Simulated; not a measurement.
**CoW4: one candidate of a structure search**

Aim: relax a trial structure of CoW4 and see where it ends.

Computed with an electronic-structure code (DFT PBE, scalar-relativistic, plane waves, PAW, unless a step's input says otherwise).

### 1 Starting point

The structure is hexagonal, space group P6_3/mmc (No. 194). The conventional cell has a = 2.835 Å, b = 2.835 Å, c = 22.928 Å, α = 90.00°, β = 90.00°, γ = 120.00°. Co (site symmetry -6m2) is surrounded by 6 W at 2.82 Å and 6 Co at 2.83 Å. W (site symmetry 3m) has 12 W at 2.82 to 2.83 Å as nearest neighbours. W (site symmetry 3m) has 3 Co at 2.82 Å and 9 W at 2.82 to 2.83 Å as nearest neighbours.

Coordinates:

```cif
data_structure
_symmetry_space_group_name_H-M 'P 1'
_symmetry_Int_Tables_number 1
_cell_length_a 2.8346
_cell_length_b 2.8346
_cell_length_c 22.9285
_cell_angle_alpha 90.000
_cell_angle_beta 90.000
_cell_angle_gamma 120.000
_cell_volume 159.55
loop_
_atom_site_label
_atom_site_type_symbol
_atom_site_fract_x
_atom_site_fract_y
_atom_site_fract_z
_atom_site_occupancy
Co1 Co 0.33333 0.66667 0.75000 1
Co2 Co 0.66667 0.33333 0.25000 1
W1 W 0.33333 0.66667 0.95000 1
W2 W 0.33333 0.66667 0.15000 1
W3 W 0.33333 0.66667 0.35000 1
W4 W 0.33333 0.66667 0.55000 1
W5 W 0.66667 0.33333 0.85000 1
W6 W 0.66667 0.33333 0.05000 1
W7 W 0.66667 0.33333 0.45000 1
W8 W 0.66667 0.33333 0.65000 1
```

The start is an ordering of an alloy on its end members' structure types: elements ordered on the sites of the Re type, Co/W on Re (P6_3/mmc, No. 194).

### 2 The guess as it stands, on a coarse mesh

File input.yaml:

```yaml
crystal:
  lattice:
    - [2.83463958, 0.0, 0.0]
    - [-1.41731979, 2.45486989, 0.0]
    - [0.0, 0.0, 22.92845414]
  atoms:
    - { symbol: Co, position: [0.33333333, 0.66666667, 0.75], spin: 3.0 }
    - { symbol: Co, position: [0.66666667, 0.33333333, 0.25], spin: -3.0 }
    - { symbol: W, position: [0.33333333, 0.66666667, 0.95] }
    - { symbol: W, position: [0.33333333, 0.66666667, 0.15] }
    - { symbol: W, position: [0.33333333, 0.66666667, 0.35] }
    - { symbol: W, position: [0.33333333, 0.66666667, 0.55] }
    - { symbol: W, position: [0.66666667, 0.33333333, 0.85] }
    - { symbol: W, position: [0.66666667, 0.33333333, 0.05] }
    - { symbol: W, position: [0.66666667, 0.33333333, 0.45] }
    - { symbol: W, position: [0.66666667, 0.33333333, 0.65] }
basis:
  ecutwfc: 420
kpoints:
  mp_grid: { grid: [6, 6, 1] }
hamiltonian:
  xc: pbe
scf:
  occupations: { method: gaussian, width: 0.1 }
  lower_state_search: "off"
output:
  forces: true
  stress: true
  eigenvalues: true
  populations: true
magnetization:
  spin_polarized: true
```

The run is started by

```console
> dft run input.yaml --threads 4 --pin off --max-ram 8192MiB --backend cpu --events-out ev --progress --plain --runs-dir out
```

The log of the run, shortened:

```text
Warning: RAYON_NUM_THREADS=4 ignored (pool sized by the plan → 4); use --threads N
[...]
Pseudopotentials: kind: paw
Pseudopotential: Co, paw, valence charge 17, recommended cutoff 420 eV (normal), Co.paw
Pseudopotential: W, paw, valence charge 14, recommended cutoff 420 eV (normal), W.paw
Functional definition: PBE
[...]
Crystal: 10 atoms, lattice volume = 159.552 Å³
Basis set: ecut = 420 eV, 3161 PW (Γ), exchange–correlation on 40×40×320 points (8 copies of the dense FFT grid, shifted against one another)
Bands: 92, of which v1, the nominal top of the filled ones, is band 73 counted from 1 (72 counted from 0)
Symmetry: 12 space group operations
Space group: P-6m2 (ITA 187), of the structure as read, at distance tolerance 5.4e-5 Å
[...]
  atom   7  W      0.00000000     0.00000000    -2.43850841
  atom   8  W     -0.00000000    -0.00000000    -0.20028004
[...]
--- Stress (GPa, compression-positive) ---
       -8.813223       0.000000       0.000000
        0.000000      -8.813223       0.000000
        0.000000       0.000000       1.361613
  P = ⅓ Tr σ = -5.4216 GPa (-54.216 kbar)
--- Band table (eV; the first three rows and the last of 14) ---
[...]
--- Löwdin populations: 10 sites ---
  site symbol       q [e]    m [muB]
     0     Co     16.7262     0.6232
     1     Co     16.7261    -0.6233
     2      W     13.8693    -0.0366
     3      W     13.9163     0.0592
     4      W     13.9163     0.0592
     5      W     13.8693    -0.0366
     6      W     13.9163    -0.0592
     7      W     13.8693     0.0366
     8      W     13.8693     0.0366
     9      W     13.9163    -0.0592
  spilling = 0.009625 (of n_electrons = 146.000000)
```

It took 43 s on 4 threads of Intel Xeon at 2.50GHz (Skylake/Cascade Lake), shared host; peak memory 0.71 GiB.

Per atom:

```
atom  moment in the atom's sphere (μB)  Löwdin electrons
 Co1                              0.62             16.73
 Co2                             -0.62             16.73
  W3                             -0.02             13.87
  W4                              0.04             13.92
  W5                              0.04             13.92
  W6                             -0.02             13.87
  W7                             -0.04             13.92
  W8                              0.02             13.87
  W9                              0.02             13.87
 W10                             -0.04             13.92
```

The Löwdin counts miss 1.40 of the 146 electrons, which the atomic orbitals do not span, so they are no charges.

Read-out: pressure -5.4 GPa, largest force 2.44 eV/Å, gap on this mesh none (metal). A cheap, loose relaxation comes first.

(Continued in part 2 of 3.)
